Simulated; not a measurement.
# RbNaSb5: what a guessed cell relaxes into, part 2 of 3

Aim: relax a trial structure of RbNaSb5 and see where it ends.

DFT PBE, scalar-relativistic, plane waves, PAW. The steps go on from the part before.

**3. A loose first relaxation**

Contents of input.yaml:

```yaml
crystal:
  lattice:
    - [4.91785541, 0.0, 0.0]
    - [0.0, 4.91785541, 0.0]
    - [0.0, 0.0, 7.86382037]
  atoms:
    - { symbol: Rb, position: [0.0, 0.0, 0.5] }
    - { symbol: Na, position: [0.0, 0.0, 0.0] }
    - { symbol: Sb, position: [0.0, 0.5, 0.29802376] }
    - { symbol: Sb, position: [0.0, 0.5, 0.70197624] }
    - { symbol: Sb, position: [0.5, 0.0, 0.29802376] }
    - { symbol: Sb, position: [0.5, 0.0, 0.70197624] }
    - { symbol: Sb, position: [0.5, 0.5, 0.0] }
basis:
  ecutwfc: 420
kpoints:
  mp_grid: { grid: [4, 4, 2] }
hamiltonian:
  xc: pbe
scf:
  occupations: { method: gaussian, width: 0.1 }
  lower_state_search: "off"
output:
  forces: true
  stress: true
  eigenvalues: true
relax:
  adjacent_minimum: "off"
  f_tol: 0.04
  max_steps: 70
  cell: { stress_tol: 0.4 }
```

On the command line:

```bash
dft run input.yaml --threads 1 --pin off --max-ram 2048MiB --backend cpu --events-out ev --progress --plain --runs-dir out
```

The program printed:

```text
Warning: RAYON_NUM_THREADS=1 ignored (pool sized by the plan → 1); use --threads N
Engine: dft, x86_64-unknown-linux-gnu
Pseudopotentials: kind: paw
Pseudopotential: Rb, paw, valence charge 9, recommended cutoff 420 eV (normal), Rb.paw
Pseudopotential: Na, paw, valence charge 9, recommended cutoff 420 eV (normal), Na.paw
Pseudopotential: Sb, paw, valence charge 15, recommended cutoff 420 eV (normal), Sb.paw
Functional definition: PBE
  parameter kappa = 0.804
  parameter beta = 0.06672455060314922
  exchange = pbe_x(kappa = kappa, mu = beta*pi^2/3)
  correlation = pbe_c(beta = beta)
Crystal: 7 atoms, lattice volume = 190.189 Å³
Basis set: ecut = 420 eV, 3735 PW (Γ), exchange–correlation on 72×72×108 points (8 copies of the dense FFT grid, shifted against one another)
Bands: 56, of which v1, the nominal top of the filled ones, is band 47 counted from 1 (46 counted from 0)
Symmetry: 16 space group operations
Space group: P4/mmm (ITA 123), of the structure as read, at distance tolerance 5.8e-5 Å
k-points: 12 of 32
Non-local potential: Rb, projectors of the file, l = 0: 3, l = 1: 2, l = 2: 2
Non-local potential: Na, projectors of the file, l = 0: 3, l = 1: 2, l = 2: 1
Non-local potential: Sb, projectors of the file, l = 0: 2, l = 1: 2, l = 2: 2, l = 3: 2
PAW form: soft (Blöchl's): semilocal exchange-correlation on the pseudo side does not see the compensation charge
PAW one-centre angular grid: Rb, 110 points (default); XC on 64 Gauss nodes
PAW one-centre angular grid: Na, 110 points (default); XC on 64 Gauss nodes
PAW one-centre angular grid: Sb, 590 points (default); XC on 64 Gauss nodes
Initial density: superposition of atomic densities (neutral atoms: chi_scale 0, normalization atom), corrected by the library's trained network
Initial wavefunctions: pseudopotential atomic-orbital guess
Functional: x = pbe(κ = 0.804, μ = 0.2195149727645171), c = pbe(β = 0.06672455060314922)
SCF iter   1: F=—  HF=-37172.172017 eV  |F-HF|=—  |Δ(HF+E_count)|=         —  Δρ=2.80e-3  dr2=5.15e-2  ethr=1.77e-3  ⟨swp⟩=9.9  Hψ=2979  notcnv=0
preconditioner: auto → Kerker (q_TF=auto, 2.422 Å⁻¹)  [metal: Δε(μ)=0.035 eV  Ē_g=8.443 eV  σ=0.100 eV  W_gap=0.20  n_scr=46 (ndim 8)  ℏωp=15.5 eV  f_vac=0.007  D(μ)=5.79/eV (n_scr^D=36)]
SCF iter   2: F=—  HF=-37172.164283 eV  |F-HF|=—  |Δ(HF+E_count)|=   7.73e-3  Δρ=1.90e-3  dr2=2.16e-2  ethr=5.54e-5  ⟨swp⟩=2.3  Hψ=1175  notcnv=0
SCF iter   3: F=—  HF=-37172.160395 eV  |F-HF|=—  |Δ(HF+E_count)|=   3.89e-3  Δρ=9.41e-4  dr2=2.86e-3  ethr=2.33e-5  ⟨swp⟩=2.9  Hψ=1200  notcnv=0
SCF iter   4: F=—  HF=-37172.159490 eV  |F-HF|=—  |Δ(HF+E_count)|=   9.05e-4  Δρ=4.84e-4  dr2=6.91e-4  ethr=3.08e-6  ⟨swp⟩=3.0  Hψ=1233  notcnv=0
SCF iter   5: F=—  HF=-37172.159319 eV  |F-HF|=—  |Δ(HF+E_count)|=   1.71e-4  Δρ=1.30e-4  dr2=6.51e-5  ethr=7.43e-7  ⟨swp⟩=2.0  Hψ=1188  notcnv=0
SCF iter   6: F=—  HF=-37172.159365 eV  |F-HF|=—  |Δ(HF+E_count)|=   4.56e-5  Δρ=4.83e-5  dr2=1.22e-5  ethr=7.00e-8  ⟨swp⟩=3.0  Hψ=1284  notcnv=0
SCF iter   7: F=—  HF=-37172.159363 eV  |F-HF|=—  |Δ(HF+E_count)|=   2.01e-6  Δρ=2.56e-5  dr2=2.59e-6  ethr=1.31e-8  ⟨swp⟩=2.0  Hψ=1197  notcnv=0
SCF iter   8: F=—  HF=-37172.159362 eV  |F-HF|=—  |Δ(HF+E_count)|=   5.33e-7  Δρ=1.25e-5  dr2=3.80e-7  ethr=2.78e-9  ⟨swp⟩=2.0  Hψ=1196  notcnv=0
SCF iter   9: F=-37172.159362 eV  HF=-37172.159362 eV  |F-HF|=3.49e-10  |Δ(HF+E_count)|=   2.48e-8  Δρ=2.51e-6  dr2=2.71e-8  ethr=1.08e-10  ⟨swp⟩=11.1  Hψ=2865  notcnv=0
SCF 1 converged in 9 iterations: F = -37172.159362 eV  dr2 = 2.71e-8
relax step   1: F+E_penalty+E_count = -37172.15936197 eV  Δ(F+E_penalty+E_count) = +0.000e0 eV  max|allowed force component| = 2.170e0 eV/Å  Δτ_max = 0.0000 Å  P = +9.251 GPa  Ω = 190.189 Å³  (9 SCF iters, dr2 threshold 1.00e-7 eV, accepted)
Crystal: 7 atoms, lattice volume = 207.494 Å³
Basis set: ecut = 420 eV, 4055 PW (Γ), exchange–correlation on 72×72×108 points (8 copies of the dense FFT grid, shifted against one another)
Initial density: handed on by an earlier stage of this run
Initial wavefunctions: those handed on with the density
iter 1 solved again at ethr=1.03e-4 eV; its pass at ethr=3.10e-3 eV (dr2=9.61e-2 eV) is discarded
SCF iter   1: F=—  HF=-37174.071568 eV  |F-HF|=—  |Δ(HF+E_count)|=         —  Δρ=6.46e-3  dr2=9.96e-2  ethr=1.03e-4  ⟨swp⟩=2.0  Hψ=3542  notcnv=0
preconditioner: auto → LDOS  [metal: Δε(μ)=0.022 eV  Ē_g=8.197 eV  σ=0.100 eV  W_gap=0.12  n_scr=46 (ndim 8)  ℏωp=14.8 eV  f_vac=0.022  D(μ)=6.88/eV (n_scr^D=46)  β→1.0]
SCF iter   2: F=—  HF=-37174.064804 eV  |F-HF|=—  |Δ(HF+E_count)|=   6.76e-3  Δρ=2.76e-3  dr2=2.99e-2  ethr=1.03e-4  ⟨swp⟩=2.3  Hψ=1273  notcnv=0
SCF iter   3: F=—  HF=-37174.058952 eV  |F-HF|=—  |Δ(HF+E_count)|=   5.85e-3  Δρ=1.12e-3  dr2=3.28e-3  ethr=3.22e-5  ⟨swp⟩=2.0  Hψ=1216  notcnv=0
SCF iter   4: F=—  HF=-37174.058353 eV  |F-HF|=—  |Δ(HF+E_count)|=   5.99e-4  Δρ=2.49e-4  dr2=2.15e-4  ethr=3.53e-6  ⟨swp⟩=2.0  Hψ=1157  notcnv=0
SCF iter   5: F=—  HF=-37174.058442 eV  |F-HF|=—  |Δ(HF+E_count)|=   8.90e-5  Δρ=7.85e-5  dr2=1.51e-5  ethr=2.31e-7  ⟨swp⟩=2.0  Hψ=906  notcnv=0
SCF iter   6: F=—  HF=-37174.058439 eV  |F-HF|=—  |Δ(HF+E_count)|=   2.44e-6  Δρ=2.33e-5  dr2=1.39e-6  ethr=1.62e-8  ⟨swp⟩=2.0  Hψ=1231  notcnv=0
SCF iter   7: F=-37174.058439 eV  HF=-37174.058439 eV  |F-HF|=4.62e-8  |Δ(HF+E_count)|=   3.34e-7  Δρ=6.06e-6  dr2=9.78e-8  ethr=7.53e-10  ⟨swp⟩=7.5  Hψ=2748  notcnv=0
SCF 2 converged in 7 iterations: F = -37174.058439 eV  dr2 = 9.78e-8
relax step   2: F+E_penalty+E_count = -37174.05843884 eV  Δ(F+E_penalty+E_count) = -1.899e0 eV  max|allowed force component| = 1.190e0 eV/Å  Δτ_max = 0.1953 Å  P = +3.150 GPa  Ω = 207.494 Å³  energy of the carried Pulay correction = -2.688e-3 eV  (7 SCF iters, dr2 threshold 7.00e-7 eV, accepted)
Crystal: 7 atoms, lattice volume = 215.013 Å³
Basis set: ecut = 420 eV, 4223 PW (Γ), exchange–correlation on 72×72×108 points (8 copies of the dense FFT grid, shifted against one another)
iter 1 solved again at ethr=1.18e-4 eV; its pass at ethr=3.10e-3 eV (dr2=1.09e-1 eV) is discarded
SCF iter   1: F=—  HF=-37175.014038 eV  |F-HF|=—  |Δ(HF+E_count)|=         —  Δρ=6.04e-3  dr2=1.10e-1  ethr=1.18e-4  ⟨swp⟩=1.2  Hψ=3849  notcnv=0
preconditioner: auto → LDOS  [metal: Δε(μ)=0.122 eV  Ē_g=8.228 eV  σ=0.100 eV  W_gap=0.49  n_scr=46 (ndim 8)  ℏωp=14.5 eV  f_vac=0.042  D(μ)=2.63/eV (n_scr^D=14)  β→1.0]
SCF iter   2: F=—  HF=-37175.011667 eV  |F-HF|=—  |Δ(HF+E_count)|=   2.37e-3  Δρ=3.68e-3  dr2=9.43e-2  ethr=1.18e-4  ⟨swp⟩=3.0  Hψ=1343  notcnv=0
SCF iter   3: F=—  HF=-37174.992767 eV  |F-HF|=—  |Δ(HF+E_count)|=   1.89e-2  Δρ=7.37e-4  dr2=1.38e-3  ethr=1.01e-4  ⟨swp⟩=2.2  Hψ=1254  notcnv=0
SCF iter   4: F=—  HF=-37174.992703 eV  |F-HF|=—  |Δ(HF+E_count)|=   6.38e-5  Δρ=1.66e-4  dr2=6.70e-5  ethr=1.49e-6  ⟨swp⟩=2.0  Hψ=1167  notcnv=0
SCF iter   5: F=—  HF=-37174.992803 eV  |F-HF|=—  |Δ(HF+E_count)|=   9.98e-5  Δρ=3.05e-5  dr2=1.98e-6  ethr=7.21e-8  ⟨swp⟩=2.0  Hψ=1157  notcnv=0
SCF iter   6: F=-37174.992805 eV  HF=-37174.992805 eV  |F-HF|=8.37e-8  |Δ(HF+E_count)|=   1.83e-6  Δρ=8.64e-6  dr2=1.43e-7  ethr=7.53e-10  ⟨swp⟩=8.8  Hψ=2808  notcnv=0
the search or the solves at the SCF's close seem to have found levels that the self-consistency loop had missed (the run counts 1). By its estimate they hold under 1e-12 electrons; where the run keeps them, the occupations were computed again with them
SCF 3 converged in 6 iterations: F = -37174.992805 eV  dr2 = 1.43e-7
relax step   3: F+E_penalty+E_count = -37174.99280477 eV  Δ(F+E_penalty+E_count) = -9.344e-1 eV  max|allowed force component| = 5.395e-1 eV/Å  Δτ_max = 0.1954 Å  P = +1.607 GPa  Ω = 215.013 Å³  energy of the carried Pulay correction = -3.784e-3 eV  (6 SCF iters, dr2 threshold 7.00e-7 eV, accepted)
[... from here on, the SCF cycles and remarks between the steps are left out ...]
relax step   4: F+E_penalty+E_count = -37175.51815604 eV  Δ(F+E_penalty+E_count) = -5.254e-1 eV  max|allowed force component| = 1.719e-1 eV/Å  Δτ_max = 0.1149 Å  P = +1.194 GPa  Ω = 220.287 Å³  energy of the carried Pulay correction = -4.530e-3 eV  (6 SCF iters, dr2 threshold 7.00e-7 eV, accepted)
relax step   5: F+E_penalty+E_count = -37175.92394735 eV  Δ(F+E_penalty+E_count) = -4.058e-1 eV  max|allowed force component| = 3.547e-2 eV/Å  Δτ_max = 0.0479 Å  P = +0.883 GPa  Ω = 222.233 Å³  energy of the carried Pulay correction = -4.800e-3 eV  (6 SCF iters, dr2 threshold 7.00e-7 eV, accepted)
relax step   6: F+E_penalty+E_count = -37176.24348611 eV  Δ(F+E_penalty+E_count) = -3.195e-1 eV  max|allowed force component| = 3.499e-2 eV/Å  Δτ_max = 0.0122 Å  P = +0.796 GPa  Ω = 220.031 Å³  energy of the carried Pulay correction = -4.494e-3 eV  (6 SCF iters, dr2 threshold 7.00e-7 eV, accepted)
relax step   7: F+E_penalty+E_count = -37176.33420678 eV  Δ(F+E_penalty+E_count) = -9.072e-2 eV  max|allowed force component| = 1.901e-3 eV/Å  Δτ_max = 0.0160 Å  P = +0.080 GPa  Ω = 219.850 Å³  energy of the carried Pulay correction = -4.469e-3 eV  (6 SCF iters, dr2 threshold 7.00e-7 eV, accepted)
relax step   8: F+E_penalty+E_count = -37176.57626569 eV  Δ(F+E_penalty+E_count) = -2.421e-1 eV  max|allowed force component| = 7.003e-3 eV/Å  Δτ_max = 0.0000 Å  P = +1.683 GPa  Ω = 219.850 Å³  stress off target by 4.04e0 GPa  SCF on the basis re-selected at this cell (its energy is not comparable with the rows above)  (7 SCF iters)
relax step   9: F+E_penalty+E_count = -37176.73368331 eV  Δ(F+E_penalty+E_count) = -1.574e-1 eV  max|allowed force component| = 3.026e-3 eV/Å  Δτ_max = 0.0055 Å  P = +0.572 GPa  Ω = 225.994 Å³  energy of the carried Pulay correction = -8.909e-4 eV  (6 SCF iters, dr2 threshold 7.00e-7 eV, accepted)
relax step  10: F+E_penalty+E_count = -37176.84148324 eV  Δ(F+E_penalty+E_count) = -1.078e-1 eV  max|allowed force component| = 3.497e-2 eV/Å  Δτ_max = 0.0091 Å  P = +0.477 GPa  Ω = 226.932 Å³  energy of the carried Pulay correction = -1.028e-3 eV  (6 SCF iters, dr2 threshold 7.00e-7 eV, accepted)
relax step  11: F+E_penalty+E_count = -37176.84509116 eV  Δ(F+E_penalty+E_count) = -3.608e-3 eV  max|allowed force component| = 1.553e-1 eV/Å  Δτ_max = 0.0204 Å  P = -0.161 GPa  Ω = 230.486 Å³  energy of the carried Pulay correction = -1.595e-3 eV  (6 SCF iters, dr2 threshold 7.00e-7 eV, accepted)
relax step  12: F+E_penalty+E_count = -37176.86577206 eV  Δ(F+E_penalty+E_count) = -2.068e-2 eV  max|allowed force component| = 1.885e-2 eV/Å  Δτ_max = 0.0354 Å  P = +0.058 GPa  Ω = 230.936 Å³  energy of the carried Pulay correction = -1.673e-3 eV  (6 SCF iters, dr2 threshold 7.00e-7 eV, accepted)
Basis set: ecut = 420 eV, 4525 PW (Γ), exchange–correlation on 64×64×150 points (8 copies of the dense FFT grid, shifted against one another)
iter 1 solved again at ethr=2.77e-7 eV; its pass at ethr=3.10e-3 eV (dr2=2.58e-4 eV) is discarded
SCF iter   1: F=—  HF=-37176.867493 eV  |F-HF|=—  |Δ(HF+E_count)|=         —  Δρ=1.82e-4  dr2=3.66e-6  ethr=2.77e-7  ⟨swp⟩=3.6  Hψ=4483  notcnv=0
preconditioner: auto → LDOS  [metal: Δε(μ)=0.053 eV  Ē_g=8.513 eV  σ=0.100 eV  W_gap=0.29  n_scr=56 (ndim 8)  ℏωp=14.0 eV  f_vac=0.103  D(μ)=4.13/eV (n_scr^D=26)  β→1.0]
SCF iter   2: F=—  HF=-37176.868962 eV  |F-HF|=—  |Δ(HF+E_count)|=   1.47e-3  Δρ=1.48e-5  dr2=8.35e-7  ethr=3.94e-9  ⟨swp⟩=2.7  Hψ=1246  notcnv=0
SCF iter   3: F=—  HF=-37176.868962 eV  |F-HF|=—  |Δ(HF+E_count)|=   4.13e-8  Δρ=6.40e-6  dr2=5.67e-8  ethr=8.98e-10  ⟨swp⟩=2.0  Hψ=1236  notcnv=0
SCF iter   4: F=—  HF=-37176.868962 eV  |F-HF|=—  |Δ(HF+E_count)|=   8.07e-8  Δρ=1.41e-6  dr2=6.84e-9  ethr=6.09e-11  ⟨swp⟩=2.0  Hψ=1236  notcnv=0
SCF iter   5: F=-37176.868962 eV  HF=-37176.868962 eV  |F-HF|=9.75e-10  |Δ(HF+E_count)|=   2.94e-9  Δρ=5.43e-7  dr2=8.69e-10  ethr=4.82e-12  ⟨swp⟩=6.6  Hψ=2483  notcnv=0
SCF 13 converged in 5 iterations: F = -37176.868962 eV  dr2 = 8.69e-10
relax step  13: F+E_penalty+E_count = -37176.86896239 eV  Δ(F+E_penalty+E_count) = -3.190e-3 eV  max|allowed force component| = 1.839e-2 eV/Å  Δτ_max = 0.0000 Å  P = +0.081 GPa  Ω = 230.936 Å³  stress off target by 1.10e-1 GPa  SCF on the basis re-selected at this cell (its energy is not comparable with the rows above)  (5 SCF iters)
basis re-selected at this cell: Δ(F+E_penalty+E_count) = -3.190e-3 eV, ΔP = +0.022 GPa vs the last step (what re-selecting the basis moved, of the pressure what is left beyond the Pulay correction that the steps carried, after the strain that the cell walked since its last selection, with what the two solves' SCF thresholds leave and, on support functions, any second-order correction that the steps lacked; it is no measure of the basis error at this ecutwfc). The dense FFT grid was sized anew with the basis: this SCF ran on 32×32×75 points, the steps before it on 32×32×72, so part of this shift can come from that change (see relax.cell in the input reference). This SCF's stress stands 1.10e-1 GPa from its target on what of the cell is left free (relax.cell.stress_tol is 4.00e-1 GPa) and its largest allowed force component is 1.84e-2 eV/Å (relax.f_tol is 4.00e-2 eV/Å): within both
SCF converged after 5 iterations
Free energy (F): -37176.868962 eV
Harris-Foulkes:  -37176.868962 eV  (|F-HF|=9.75e-10)
Internal energy: -37176.848320 eV  (E = F + TS)
E sigma→0 (E₀):  -37176.858641 eV
Entropy (-TS):   -0.020642 eV (-2.949 meV/atom)
Fermi energy:    7.658605 eV
--- Per-component energies (eV) ---
  E_band       = -1242.860896
  E_kinetic    = 1346.347669
  E_local      = -12957.217934  (includes V_loc(G=0)·N_el)
  E_nonlocal   = 2097.034468
  E_hartree    = 5741.815531
  E_xc         = -861.467283
  E_vxc        = -667.724646  (∫ρ·V_xc dr)
  E_paw        = -25755.548384  (= ΣΔE_a)
  E_vpaw       = -2544.933673  (= ΣTr[D̂ρ^β])
  E_aug_tail   = -0.000037  (compensation charges beyond the density's cutoff)
  E_ewald      = -6787.812349
  E_smearing   = -0.020642  (= −TS)
  E_closure    = 0.000000  (closes the sum)
  Σ components = -37176.868962   (vs F -37176.868962, Δ=0.00e0)
--- Forces (eV/Å), atoms counted from 1 ---
  atom   1  Rb     0.00000000    -0.00000000     0.00000000
  atom   2  Na    -0.00000000    -0.00000000     0.00000000
  atom   3  Sb     0.00000000     0.00000000     0.01838700
  atom   4  Sb     0.00000000     0.00000000    -0.01838700
  atom   5  Sb     0.00000000     0.00000000     0.01838700
  atom   6  Sb     0.00000000     0.00000000    -0.01838700
  atom   7  Sb     0.00000000     0.00000000     0.00000000
  max |Σ_I F_I| component: 6.94e-18 eV/Å
--- Stress (GPa, compression-positive) ---
        0.065805      -0.000000       0.000000
       -0.000000       0.065805       0.000000
        0.000000       0.000000       0.109897
  P = ⅓ Tr σ = 0.0805 GPa (0.805 kbar)
--- Band table (eV; the first three rows and the last of 12) ---
  k-point 0: bands = ["-44.6983", "-21.7644", "-21.7374", "-21.7374", "-21.6845", "-21.6749", "-21.3281", "-21.3279", "-21.2920", "-21.2910", "-21.2316", "-21.2316", "-21.2178", "-21.2178", "-21.2138", "-21.2138", "-21.1926", "-21.1920", "-21.1734", "-21.1734", "-21.1681", "-21.1681", "-21.1678", "-21.1678", "-21.1358", "-21.1354", "-20.1494", "-16.6313", "-16.6313", "-16.6166", "-4.3706", "-4.2469", "-4.2469", "-4.0305", "-3.0435", "-0.8886", "1.0202", "1.1459", "4.2241", "4.3224", "4.3224", "4.9920", "4.9920", "5.4656", "7.4839", "7.6777", "7.6777", "8.5549", "8.6768", "8.9893", "10.1839", "10.8424", "10.8424", "10.9380", "10.9380", "11.7463"]
  k-point 1: bands = ["-44.6983", "-21.7644", "-21.7374", "-21.7374", "-21.6845", "-21.6749", "-21.3281", "-21.3278", "-21.2921", "-21.2909", "-21.2316", "-21.2316", "-21.2178", "-21.2178", "-21.2138", "-21.2138", "-21.1925", "-21.1921", "-21.1734", "-21.1734", "-21.1680", "-21.1680", "-21.1678", "-21.1678", "-21.1358", "-21.1353", "-20.1494", "-16.6313", "-16.6313", "-16.6166", "-4.4517", "-4.2469", "-4.2469", "-3.8264", "-3.2198", "-0.7947", "1.0307", "1.1342", "3.8907", "4.3050", "4.3050", "5.0259", "5.0259", "5.9804", "7.6250", "7.6250", "7.6910", "7.9756", "8.3031", "9.9271", "9.9600", "10.9184", "10.9184", "10.9422", "10.9422", "11.6352"]
  k-point 2: bands = ["-44.6982", "-21.7642", "-21.7374", "-21.7366", "-21.6849", "-21.6743", "-21.3060", "-21.3059", "-21.2824", "-21.2818", "-21.2398", "-21.2396", "-21.2157", "-21.2155", "-21.2138", "-21.2118", "-21.1966", "-21.1966", "-21.1840", "-21.1833", "-21.1704", "-21.1702", "-21.1700", "-21.1699", "-21.1435", "-21.1435", "-20.1468", "-16.6330", "-16.6307", "-16.6162", "-4.3289", "-4.3130", "-4.2412", "-3.6407", "-2.6969", "-0.9295", "0.0590", "0.0657", "4.3522", "4.4561", "4.7280", "5.4834", "5.7077", "6.0085", "6.4874", "7.5857", "7.6904", "8.4187", "8.8247", "9.1021", "9.4234", "9.5124", "10.1775", "10.1868", "11.2704", "11.8894"]
  k-point 11: bands = ["-44.6982", "-21.7632", "-21.7357", "-21.7357", "-21.6854", "-21.6726", "-21.2773", "-21.2773", "-21.2770", "-21.2770", "-21.2506", "-21.2506", "-21.2503", "-21.2503", "-21.2308", "-21.2304", "-21.1967", "-21.1952", "-21.1900", "-21.1891", "-21.1558", "-21.1558", "-21.1468", "-21.1468", "-21.1455", "-21.1455", "-20.1392", "-16.6343", "-16.6343", "-16.6152", "-4.3782", "-4.3782", "-4.2114", "-1.8111", "-1.2740", "-1.2740", "-1.0132", "-1.0132", "2.4037", "3.2572", "3.3296", "4.2592", "4.3400", "4.3400", "6.7164", "6.7164", "7.9260", "9.4566", "9.4566", "9.6860", "10.8990", "10.9205", "12.4247", "12.5535", "12.6060", "12.6541"]
--- Relaxed structure (11 steps of the walk, 11 accepted, 2 SCFs on fresh bases) ---
  F+E_penalty+E_count = -37176.86896239 eV   max|allowed force component| = 1.839e-2 eV/Å   (the final SCF, on the basis selected at the relaxed cell)
  cell:  # Å, volume = 230.9360 Å³
    - [4.596078967372251, -6.5879131846651835e-34, 0.0]
    - [-6.5879131846651835e-34, 4.596078967372251, 0.0]
    - [0.0, 0.0, 10.93243001445827]
  atoms:
    - { symbol: Rb, position: [5.769400014459134e-36, 1.2238121242792111e-36, 0.5] }
    - { symbol: Na, position: [5.3139670739238045e-34, 7.34287274567527e-36, 0.0] }
    - { symbol: Sb, position: [-2.249191854121722e-34, 0.5, 0.22030867814891908] }
    - { symbol: Sb, position: [-1.7229526406816618e-34, 0.5, 0.7796913218510809] }
    - { symbol: Sb, position: [0.5, -1.2238121242792115e-35, 0.22030867814891905] }
    - { symbol: Sb, position: [0.5, -9.178590932094081e-36, 0.7796913218510809] }
    - { symbol: Sb, position: [0.5, 0.5, 0.0] }
```

Wall time 2.5 min (1 thread of Intel Xeon Platinum 8375C at 2.90GHz (Ice Lake), shared host); peak memory 0.55 GiB.

The steps of the relaxation:

| step | E - E(step 1) (eV/cell) | largest force component (eV/Å) | pressure (GPa) | volume (Å³) |
| --- | --- | --- | --- | --- |
| 1 | 0.0000 | 2.1705 | 9.25 | 190.19 |
| 2 | -1.8991 | 1.1896 | 3.15 | 207.49 |
| 3 | -2.8334 | 0.5395 | 1.61 | 215.01 |
| 4 | -3.3588 | 0.1719 | 1.19 | 220.29 |
| 5 | -3.7646 | 0.0355 | 0.88 | 222.23 |
| 6 | -4.0841 | 0.0350 | 0.80 | 220.03 |
| 7 | -4.1748 | 0.0019 | 0.08 | 219.85 |
| 8 | -4.4169 | 0.0070 | 1.68 | 219.85 |
| 9 | -4.5743 | 0.0030 | 0.57 | 225.99 |
| 10 | -4.6821 | 0.0350 | 0.48 | 226.93 |
| 11 | -4.6857 | 0.1553 | -0.16 | 230.49 |
| 12 | -4.7064 | 0.0189 | 0.06 | 230.94 |
| 13 | -4.7096 | 0.0184 | 0.08 | 230.94 |

Step 1 is the start. Steps 8, 13 each repeat the geometry before them on a plane-wave basis chosen anew, so the energy can jump there without any move.

|  | before | after | change |
| --- | --- | --- | --- |
| a (Å) | 4.918 | 4.596 | -6.5 % |
| b (Å) | 4.918 | 4.596 | -6.5 % |
| c (Å) | 7.864 | 10.932 | +39.0 % |
| volume (Å³/atom) | 27.17 | 32.99 | +21.4 % |
| shortest distance (Å) | 2.927 | 3.250 | +11.0 % |
| space group (0.01 Å) | P4/mmm | P4/mmm | same |

The run keeps the 16 symmetry operations of the start, so it could not have lowered the symmetry.

[end of part 2 of 3]
